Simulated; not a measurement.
# Li2S, Li53S27 defect cell, Li55S27 defect cell: relaxing cell and atoms, single point and relaxing the atoms, part 3 of 4

The task, for Li2S, Li53S27 defect cell, Li55S27 defect cell: 5 runs in a chain (relaxing cell and atoms, single point and relaxing the atoms).

DFT PBE, scalar-relativistic, plane waves, PAW.

## (5) Relaxing the atoms

The COD entry's cell or inner coordinates are ideal or old and differ from later refinements, so a difference from it is no clean test against experiment.

It takes the final geometry of step 3: 1 atom is removed; 1 atom is set at new places.

input.yaml: that of step 4 with these lines changed.

```diff
@@ -40,3 +40,3 @@
     - { symbol: Li, position: [0.25, 0.9166666667, 0.5833333333] }
-    - { symbol: Li, position: [0.25, 0.9166666667, 0.9166666667] }
+    - { symbol: Li, position: [0.1666666667, 1.0, 1.0] }
     - { symbol: Li, position: [0.5833333333, 0.25, 0.25] }
@@ -100 +100,2 @@
   adjacent_minimum: "off"
+  escape_saddle: false
```

The run is started by

```bash
> dft run input.yaml --threads 4 --pin off --max-ram 12288MiB --backend cpu --events-out ev --progress --plain --runs-dir out
```

The program printed:

```text
Warning: RAYON_NUM_THREADS=4 ignored (pool sized by the plan → 4); use --threads N
Engine: dft, x86_64-unknown-linux-gnu
Pseudopotentials: kind: paw
Pseudopotential: Li, paw, valence charge 3, recommended cutoff 420 eV (normal), Li.paw
Pseudopotential: S, paw, valence charge 6, recommended cutoff 420 eV (normal), S.paw
Functional definition: PBE
  parameter kappa = 0.804
  parameter beta = 0.06672455060314922
  exchange = pbe_x(kappa = kappa, mu = beta*pi^2/3)
  correlation = pbe_c(beta = beta)
Crystal: 80 atoms, lattice volume = 1253.762 Å³
Basis set: ecut = 420 eV, 24357 PW (Γ), exchange–correlation on 162×162×162 points (8 copies of the dense FFT grid, shifted against one another)
Bands: 241, of which v1, the nominal top of the filled ones, is band 161 counted from 1 (160 counted from 0)
Symmetry: 8 space group operations
Space group: Immm (ITA 71), of the structure as read, at distance tolerance 1.1e-4 Å
k-points: 1
Non-local potential: Li, projectors of the file, l = 0: 3, l = 1: 2, l = 2: 1
Non-local potential: S, projectors of the file, l = 0: 2, l = 1: 2, l = 2: 2
PAW form: soft (Blöchl's): semilocal exchange-correlation on the pseudo side does not see the compensation charge
PAW one-centre angular grid: Li, 110 points (default); XC on 64 Gauss nodes
PAW one-centre angular grid: S, 110 points (default); XC on 64 Gauss nodes
Initial density: superposition of atomic densities (neutral atoms scaled as one to the charged cell's electrons: chi_scale 0, normalization atom), corrected by the library's trained network
Initial wavefunctions: pseudopotential atomic-orbital guess
Functional: x = pbe(κ = 0.804, μ = 0.2195149727645171), c = pbe(β = 0.06672455060314922)
SCF iter   1: F=—  HF=-35305.934954 eV  |F-HF|=—  |Δ(HF+E_count)|=         —  Δρ=2.02e-3  dr2=4.39e-2  ethr=1.77e-3  ⟨swp⟩=6.0  Hψ=1029  notcnv=0  defer=56
preconditioner: auto → Resta (q_TF=auto, 2.175 Å⁻¹)  ε∞=3.2  [insulator: Δε(μ)=3.850 eV  Ē_g=10.448 eV  σ=0.020 eV  W_gap=1.00  n_scr=228 (ndim 8)  ℏωp=15.4 eV  f_vac=0.003  D(μ)=0.00/eV (n_scr^D=0)  ε∞_Penn≈3.2]
SCF iter   2: F=—  HF=-35305.899107 eV  |F-HF|=—  |Δ(HF+E_count)|=   3.58e-2  Δρ=1.08e-3  dr2=1.02e-2  ethr=1.36e-5  ⟨swp⟩=2.0  Hψ=393  notcnv=0  defer=73
SCF iter   3: F=—  HF=-35305.895647 eV  |F-HF|=—  |Δ(HF+E_count)|=   3.46e-3  Δρ=2.12e-4  dr2=6.67e-4  ethr=3.16e-6  ⟨swp⟩=3.0  Hψ=330  notcnv=0  defer=73
SCF iter   4: F=—  HF=-35305.892306 eV  |F-HF|=—  |Δ(HF+E_count)|=   3.34e-3  Δρ=3.97e-5  dr2=1.98e-5  ethr=2.07e-7  ⟨swp⟩=2.0  Hψ=249  notcnv=0  defer=73
iter 5 did not close the SCF: its close was put off for the readings that it lacked (scf_convergence_deferred on its scf_iter line)
SCF iter   5: F=-35305.892322 eV  HF=-35305.892321 eV  |F-HF|=7.22e-7  |Δ(HF+E_count)|=   1.46e-5  Δρ=9.98e-6  dr2=2.01e-6  ethr=6.16e-9  ⟨swp⟩=2.0  Hψ=253  notcnv=0  defer=73
SCF iter   6: F=-35305.892322 eV  HF=-35305.892322 eV  |F-HF|=3.04e-8  |Δ(HF+E_count)|=   1.12e-6  Δρ=2.65e-6  dr2=2.07e-7  ethr=6.25e-10  ⟨swp⟩=24.0  Hψ=1702  notcnv=0
SCF 1 converged in 6 iterations: F = -35305.892322 eV  dr2 = 2.07e-7
relax step   1: F+E_penalty+E_count = -35305.89232216 eV  Δ(F+E_penalty+E_count) = +0.000e0 eV  max|allowed force component| = 1.666e0 eV/Å  Δτ_max = 0.0000 Å  (6 SCF iters, dr2 threshold 1.00e-5 eV, accepted)
[... 10 lines left out ...]
relax step   2: F+E_penalty+E_count = -35306.45767542 eV  Δ(F+E_penalty+E_count) = -5.654e-1 eV  max|allowed force component| = 6.434e-1 eV/Å  Δτ_max = 0.1362 Å  (5 SCF iters, dr2 threshold 1.00e-4 eV, accepted)
[... 6 lines left out ...]
relax step   3: F+E_penalty+E_count = -35306.56895872 eV  Δ(F+E_penalty+E_count) = -1.113e-1 eV  max|allowed force component| = 1.326e-1 eV/Å  Δτ_max = 0.0840 Å  (4 SCF iters, dr2 threshold 2.59e-5 eV, accepted)
[... 7 lines left out ...]
relax step   4: F+E_penalty+E_count = -35306.58399949 eV  Δ(F+E_penalty+E_count) = -1.504e-2 eV  max|allowed force component| = 1.082e-2 eV/Å  Δτ_max = 0.0341 Å  (5 SCF iters, dr2 threshold 1.10e-6 eV, accepted)
[... 6 lines left out ...]
relax step   5: F+E_penalty+E_count = -35306.58399964 eV  Δ(F+E_penalty+E_count) = -1.531e-7 eV  max|allowed force component| = 1.080e-2 eV/Å  Δτ_max = 0.0000 Å  (3 SCF iters, accepted)
SCF converged after 3 iterations
Free energy (F): -35306.584000 eV
Harris-Foulkes:  -35306.584000 eV  (|F-HF|=5.90e-8)
Internal energy: -35306.584000 eV  (E = F + TS)
E sigma→0 (E₀):  -35306.584000 eV
Fermi energy:    4.329378 eV
--- Per-component energies (eV) ---
  E_band       = -4738.203364
  E_kinetic    = 4116.372620
  E_local      = -9990.143753  (includes V_loc(G=0)·N_el)
  E_nonlocal   = -994.951771
  E_hartree    = 3052.399699
  E_xc         = -3243.937139
  E_vxc        = -3163.118107  (∫ρ·V_xc dr)
  E_paw        = -17326.726084  (= ΣΔE_a)
  E_vpaw       = -811.165142  (= ΣTr[D̂ρ^β])
  E_aug_tail   = 0.001214  (compensation charges beyond the density's cutoff)
  E_ewald      = -10919.598786
  E_smearing   = -0.000000  (= −TS)
  E_closure    = 0.000000  (closes the sum)
  E_deformation_potential = -11.914070  (in the stress; not in F)
  Σ components = -35306.584000   (vs F -35306.584000, Δ=0.00e0)
--- Forces (eV/Å), atoms counted from 1 ---
  atom   1  Li     0.00172424     0.00228856    -0.00125270
  atom   2  Li     0.00309345     0.00201859    -0.00541245
  atom   3  Li     0.00172424    -0.00125270     0.00228856
  atom   4  Li     0.00092498    -0.00003394    -0.00003394
  atom   5  Li    -0.00361656    -0.00171609     0.00171609
  atom   6  Li     0.00309345    -0.00541245     0.00201859
  atom   7  Li    -0.00361656     0.00171609    -0.00171609
  atom   8  Li     0.00339745    -0.00053325    -0.00053325
  atom   9  Li     0.00287394     0.00035511     0.00035511
  atom  10  Li     0.00000865    -0.00265029     0.00265029
  atom  11  Li     0.00309345     0.00541245    -0.00201859
  atom  12  Li     0.00000865     0.00265029    -0.00265029
  atom  13  Li     0.00092498     0.00003394     0.00003394
  atom  14  Li    -0.00083063    -0.00157288    -0.00077845
  atom  15  Li     0.00309345    -0.00201859     0.00541245
  atom  16  Li    -0.00083063    -0.00077845    -0.00157288
  atom  17  Li    -0.00358800     0.00000000    -0.00000000
  atom  18  Li     0.00287394    -0.00035511    -0.00035511
  atom  19  Li     0.00172424     0.00125270    -0.00228856
  atom  20  Li     0.00160809    -0.00005306     0.00005306
  atom  21  Li     0.00172424    -0.00228856     0.00125270
  atom  22  Li    -0.00260690    -0.00000000     0.00000000
  atom  23  Li    -0.00083063     0.00077845     0.00157288
  atom  24  Li     0.00160809     0.00005306    -0.00005306
  atom  25  Li    -0.00083063     0.00157288     0.00077845
  atom  26  Li     0.00339745     0.00053325     0.00053325
  atom  27  Li    -0.00339745     0.00053325     0.00053325
  atom  28  Li     0.00361656    -0.00171609     0.00171609
  atom  29  Li    -0.00309345     0.00541245    -0.00201859
  atom  30  Li     0.00361656     0.00171609    -0.00171609
  atom  31  Li    -0.00092498     0.00003394     0.00003394
  atom  32  Li    -0.00172424     0.00125270    -0.00228856
  atom  33  Li    -0.00309345    -0.00201859     0.00541245
  atom  34  Li    -0.00172424    -0.00228856     0.00125270
  atom  35  Li     0.00000000     0.00000000     0.00000000
  atom  36  Li    -0.00339745    -0.00053325    -0.00053325
  atom  37  Li     0.00083063    -0.00157288    -0.00077845
  atom  38  Li    -0.00160809    -0.00005306     0.00005306
  atom  39  Li     0.00083063    -0.00077845    -0.00157288
  atom  40  Li     0.00260690     0.00000000     0.00000000
  atom  41  Li    -0.00172424     0.00228856    -0.00125270
  atom  42  Li    -0.00160809     0.00005306    -0.00005306
  atom  43  Li    -0.00172424    -0.00125270     0.00228856
  atom  44  Li    -0.00287394     0.00035511     0.00035511
  atom  45  Li     0.00358800     0.00000000     0.00000000
  atom  46  Li     0.00083063     0.00077845     0.00157288
  atom  47  Li    -0.00309345     0.00201859    -0.00541245
  atom  48  Li     0.00083063     0.00157288     0.00077845
  atom  49  Li    -0.00092498    -0.00003394    -0.00003394
  atom  50  Li    -0.00000865    -0.00265029     0.00265029
  atom  51  Li    -0.00309345    -0.00541245     0.00201859
  atom  52  Li    -0.00000865     0.00265029    -0.00265029
  atom  53  Li    -0.00287394    -0.00035511    -0.00035511
  atom  54  S     -0.00073793     0.00000000    -0.00000000
  atom  55  S     -0.00000000    -0.00124263     0.00317014
  atom  56  S      0.00094441    -0.00008591     0.00206892
  atom  57  S      0.00000000     0.00317014    -0.00124263
  atom  58  S      0.00004703     0.00194814     0.00194814
  atom  59  S      0.00016450     0.00250638    -0.00250638
  atom  60  S      0.00094441     0.00206892    -0.00008591
  atom  61  S      0.00016450    -0.00250638     0.00250638
  atom  62  S      0.00000000    -0.01080110    -0.01080110
  atom  63  S     -0.00004703     0.00194814     0.00194814
  atom  64  S      0.00000000     0.00026785    -0.00026785
  atom  65  S      0.00094441    -0.00206892     0.00008591
  atom  66  S      0.00000000    -0.00026785     0.00026785
  atom  67  S      0.00004703    -0.00194814    -0.00194814
  atom  68  S     -0.00094441     0.00206892    -0.00008591
  atom  69  S      0.00094441     0.00008591    -0.00206892
  atom  70  S     -0.00094441    -0.00008591     0.00206892
  atom  71  S      0.00000000    -0.00000000    -0.00000000
  atom  72  S     -0.00004703    -0.00194814    -0.00194814
  atom  73  S     -0.00000000    -0.00317014     0.00124263
  atom  74  S     -0.00016450    -0.00250638     0.00250638
  atom  75  S      0.00000000     0.00124263    -0.00317014
  atom  76  S      0.00073793    -0.00000000     0.00000000
  atom  77  S     -0.00094441     0.00008591    -0.00206892
  atom  78  S     -0.00016450     0.00250638    -0.00250638
  atom  79  S     -0.00094441    -0.00206892     0.00008591
  atom  80  S      0.00000000     0.01080110     0.01080110
  max |Σ_I F_I| component: 2.06e-18 eV/Å
--- Band table (eV) ---
  k-point 0: bands = ["-42.2218", "-42.0301", "-42.0295", "-42.0232", "-42.0227", "-42.0140", "-42.0135", "-42.0107", "-42.0095", "-42.0072", "-42.0067", "-42.0041", "-42.0029", "-42.0023", "-42.0012", "-41.9955", "-41.9945", "-41.9913", "-41.9859", "-41.9765", "-41.9762", "-41.9760", "-41.9759", "-41.9282", "-41.9245", "-41.9242", "-41.9239", "-41.9239", "-41.9182", "-41.9177", "-41.9176", "-41.9122", "-41.9100", "-41.8946", "-41.8941", "-41.8938", "-41.8936", "-41.8886", "-41.8884", "-41.8881", "-41.8876", "-41.8576", "-41.8574", "-41.8509", "-41.8507", "-41.7891", "-41.7891", "-41.7890", "-41.7890", "-41.7485", "-41.7485", "-41.7425", "-41.7424", "-8.7353", "-8.4540", "-8.4499", "-8.4458", "-8.4419", "-8.4264", "-8.4231", "-8.4111", "-8.3866", "-8.3449", "-8.3370", "-8.3356", "-8.2982", "-8.2962", "-8.2735", "-8.2446", "-8.2358", "-8.2257", "-8.2142", "-8.2054", "-8.2027", "-8.1758", "-8.1602", "-8.0765", "-8.0441", "-8.0396", "-8.0289", "-0.0886", "-0.0762", "-0.0761", "-0.0634", "-0.0565", "-0.0507", "-0.0447", "-0.0436", "-0.0326", "-0.0263", "-0.0202", "-0.0159", "-0.0125", "-0.0043", "0.0355", "0.0536", "0.1080", "0.1351", "0.1692", "0.1712", "0.3966", "0.4161", "0.4313", "0.4395", "0.4396", "0.4499", "0.4500", "0.4662", "0.4819", "0.4876", "0.4900", "0.4914", "0.5011", "0.5134", "0.5484", "0.5502", "0.6943", "0.7021", "1.0645", "1.1088", "1.1129", "1.1410", "1.1509", "1.1537", "1.1549", "1.1571", "1.1707", "1.2023", "1.2098", "1.2387", "1.2762", "1.3071", "1.3207", "1.3392", "1.3435", "1.3481", "1.3493", "1.3734", "1.3935", "1.4337", "1.4745", "1.5108", "1.8220", "1.8512", "1.8637", "1.8730", "1.8755", "1.8785", "1.8826", "1.8977", "1.9042", "1.9052", "1.9226", "1.9484", "1.9788", "1.9814", "2.0269", "2.0834", "2.2734", "2.3246", "2.3281", "6.3306", "6.3610", "6.4163", "6.4177", "6.4435", "6.4734", "6.5047", "7.1834", "7.3307", "7.3660", "7.3883", "7.3922", "7.4229", "7.4304", "7.4324", "7.4395", "7.4448", "7.4975", "7.5099", "7.8040", "7.8691", "7.9334", "7.9446", "7.9721", "8.0105", "8.0397", "8.0462", "8.5321", "8.5353", "8.5818", "8.7249", "8.9242", "8.9491", "8.9646", "8.9771", "8.9833", "8.9851", "8.9863", "8.9910", "8.9957", "9.0101", "9.0231", "9.0329", "9.0447", "9.0625", "9.0864", "9.1112", "9.2804", "9.2852", "9.3744", "9.4069", "9.4842", "9.9074", "10.0060", "10.1313", "10.1360", "10.1719", "10.2066", "10.2191", "10.2376", "10.2454", "10.2464", "10.2634", "10.2752", "10.2790", "10.2963", "10.2964", "10.3407", "10.3517", "10.3638", "10.3780", "10.4812", "11.0560", "11.0657", "11.1105", "11.1600", "11.2048", "11.2067", "11.2161", "11.2191"]
--- Relaxed structure (5 steps of the walk, 5 accepted, 0 SCFs on fresh bases) ---
  F+E_penalty+E_count = -35306.58399964 eV   max|allowed force component| = 1.080e-2 eV/Å
  atoms:
    - { symbol: Li, position: [0.08190912284417998, 0.08165642073965765, 0.4172860636304849] }
    - { symbol: Li, position: [0.08701363177459623, 0.07608875195960066, 0.7546330916288869] }
    - { symbol: Li, position: [0.08190912284417998, 0.4172860636304849, 0.08165642073965765] }
    - { symbol: Li, position: [0.08320084468142092, 0.4168703630673059, 0.41687036306730585] }
    - { symbol: Li, position: [0.08303186635911372, 0.4162944532459222, 0.7509751473691838] }
    - { symbol: Li, position: [0.08701363177459626, 0.7546330916288868, 0.07608875195960069] }
    - { symbol: Li, position: [0.08303186635911375, 0.7509751473691838, 0.4162944532459222] }
    - { symbol: Li, position: [0.08451632654007346, 0.7493433738559598, 0.74934337385596] }
    - { symbol: Li, position: [0.42004477593297473, 0.08479395418440713, 0.0847939541844071] }
    - { symbol: Li, position: [0.4157569941003891, 0.08469494578761655, 0.4171243993449385] }
    - { symbol: Li, position: [0.4155978579702494, 0.0760887519596006, 0.7546330916288869] }
    - { symbol: Li, position: [0.4157569941003891, 0.41712439934493856, 0.0846949457876166] }
    - { symbol: Li, position: [0.41639176251730076, 0.4168703630673059, 0.41687036306730585] }
    - { symbol: Li, position: [0.4149012839233221, 0.4161995315690958, 0.7512287774552595] }
    - { symbol: Li, position: [0.4155978579702494, 0.7546330916288869, 0.07608875195960063] }
    - { symbol: Li, position: [0.4149012839233221, 0.7512287774552595, 0.41619953156909584] }
    - { symbol: Li, position: [0.4053682132173855, 0.761298453449281, 0.761298453449281] }
    - { symbol: Li, position: [0.7437006490315443, 0.0847939541844071, 0.0847939541844071] }
    - { symbol: Li, position: [0.7524817261190107, 0.08165642073965773, 0.4172860636304849] }
    - { symbol: Li, position: [0.7502168053168587, 0.08419951224403704, 0.7487002104555787] }
    - { symbol: Li, position: [0.7524817261190107, 0.4172860636304849, 0.08165642073965773] }
    - { symbol: Li, position: [0.7521281873742657, 0.41453847929240084, 0.41453847929240084] }
    - { symbol: Li, position: [0.7510037403856558, 0.41619953156909584, 0.7512287774552596] }
    - { symbol: Li, position: [0.7502168053168587, 0.7487002104555787, 0.08419951224403699] }
    - { symbol: Li, position: [0.7510037403856558, 0.7512287774552595, 0.41619953156909584] }
    - { symbol: Li, position: [0.7501302590813399, 0.7493433738559598, 0.7493433738559597] }
    - { symbol: Li, position: [0.24881700679325985, 0.25065662614404005, 0.25065662614404005] }
    - { symbol: Li, position: [0.25030146697421973, 0.24902485263081595, 0.5837055467540778] }
    - { symbol: Li, position: [0.24631970155873698, 0.2453669083711131, 0.9239112480403994] }
    - { symbol: Li, position: [0.25030146697421973, 0.5837055467540778, 0.24902485263081597] }
    - { symbol: Li, position: [0.2501324886519123, 0.5831296369326943, 0.5831296369326942] }
    - { symbol: Li, position: [0.2514242104891534, 0.582713936369515, 0.9183435792603422] }
    - { symbol: Li, position: [0.24631970155873695, 0.9239112480403994, 0.24536690837111308] }
    - { symbol: Li, position: [0.2514242104891534, 0.9183435792603422, 0.582713936369515] }
    - { symbol: Li, position: [0.16666666666666652, 1.0, 1.0] }
    - { symbol: Li, position: [0.5832030742519931, 0.25065662614404005, 0.2506566261440401] }
    - { symbol: Li, position: [0.5823295929476774, 0.24877122254474038, 0.5838004684309043] }
    - { symbol: Li, position: [0.5831165280164745, 0.25129978954442134, 0.9158004877559629] }
    - { symbol: Li, position: [0.5823295929476774, 0.5838004684309043, 0.24877122254474038] }
    - { symbol: Li, position: [0.5812051459590674, 0.5854615207075992, 0.585461520707599] }
    - { symbol: Li, position: [0.5808516072143227, 0.5827139363695152, 0.9183435792603419] }
    - { symbol: Li, position: [0.5831165280164745, 0.9158004877559629, 0.2512997895444212] }
    - { symbol: Li, position: [0.5808516072143227, 0.9183435792603419, 0.5827139363695152] }
    - { symbol: Li, position: [0.5896326843017893, 0.9152060458155927, 0.9152060458155926] }
    - { symbol: Li, position: [0.9279651201159476, 0.23870154655071896, 0.23870154655071896] }
    - { symbol: Li, position: [0.9184320494100111, 0.2487712225447405, 0.583800468430904] }
    - { symbol: Li, position: [0.9177354753630839, 0.24536690837111308, 0.9239112480403994] }
    - { symbol: Li, position: [0.9184320494100111, 0.5838004684309042, 0.2487712225447405] }
    - { symbol: Li, position: [0.9169415708160326, 0.5831296369326943, 0.5831296369326942] }
    - { symbol: Li, position: [0.9175763392329441, 0.5828756006550615, 0.9153050542123835] }
    - { symbol: Li, position: [0.9177354753630839, 0.9239112480403994, 0.24536690837111297] }
    - { symbol: Li, position: [0.9175763392329441, 0.9153050542123835, 0.5828756006550616] }
    - { symbol: Li, position: [0.9132885574003587, 0.9152060458155927, 0.9152060458155928] }
    - { symbol: S, position: [0.3327878733016322, 0.33387879336503434, 0.33387879336503434] }
    - { symbol: S, position: [0.33337275977633857, 0.33236715513432574, 0.6676328448656743] }
    - { symbol: S, position: [0.33318514959089707, 0.3337104949977894, 0.0007862881113679387] }
    - { symbol: S, position: [0.33337275977633857, 0.6676328448656743, 0.3323671551343258] }
    - { symbol: S, position: [0.33279291925960797, 0.667504728558393, 0.6675047285583932] }
    - { symbol: S, position: [0.333661104372564, 0.661107006219998, 0.004904118368207311] }
    - { symbol: S, position: [0.33318514959089707, 0.0007862881113679665, 0.33371049499778943] }
    - { symbol: S, position: [0.333661104372564, 0.004904118368207339, 0.661107006219998] }
    - { symbol: S, position: [0.35125589260078316, 0.0, 0.0] }
    - { symbol: S, position: [0.6678023763763943, 0.3324952714416068, 0.33249527144160684] }
    - { symbol: S, position: [0.6666666666666666, 0.3337668821001468, 0.6662331178998531] }
    - { symbol: S, position: [0.6656514006332787, 0.3337104949977894, 0.0007862881113679943] }
    - { symbol: S, position: [0.6666666666666666, 0.6662331178998532, 0.3337668821001468] }
    - { symbol: S, position: [0.6655309569569392, 0.667504728558393, 0.667504728558393] }
    - { symbol: S, position: [0.6676819327000545, 0.6662895050022106, -0.0007862881113680498] }
    - { symbol: S, position: [0.6656514006332788, 0.0007862881113679943, 0.3337104949977893] }
    - { symbol: S, position: [0.6676819327000545, -0.0007862881113680498, 0.6662895050022106] }
    - { symbol: S, position: [0.6666666666666665, 0.0, 0.0] }
    - { symbol: S, position: [0.0005404140737255703, 0.3324952714416068, 0.3324952714416068] }
    - { symbol: S, position: [-3.942644300539144e-5, 0.3323671551343258, 0.6676328448656742] }
    - { symbol: S, position: [-0.000327771039230651, 0.3388929937800019, -0.004904118368207366] }
    - { symbol: S, position: [-3.942644300536369e-5, 0.6676328448656742, 0.3323671551343258] }
    - { symbol: S, position: [0.0005454600317009728, 0.6661212066349655, 0.6661212066349655] }
    - { symbol: S, position: [0.00014818374243619203, 0.6662895050022105, -0.0007862881113679387] }
    - { symbol: S, position: [-0.0003277710392306488, -0.004904118368207365, 0.3388929937800019] }
    - { symbol: S, position: [0.0001481837424361741, -0.0007862881113679567, 0.6662895050022105] }
    - { symbol: S, position: [-0.01792255926744979, 0.0, 0.0] }
```

Run time: 17 s. Hardware: 4 threads of Intel Xeon 6975P-C (Granite Rapids), shared host; peak memory 1.3 GiB.

The steps of the relaxation:

| step | energy from step 1 (eV/cell) | largest force component (eV/Å) |
| --- | --- | --- |
| 1 | 0.0000 | 1.6657 |
| 2 | -0.5654 | 0.6434 |
| 3 | -0.6766 | 0.1326 |
| 4 | -0.6917 | 0.0108 |
| 5 | -0.6917 | 0.0108 |

Step 1 is the start.

(Part 3 of 4 ends here.)
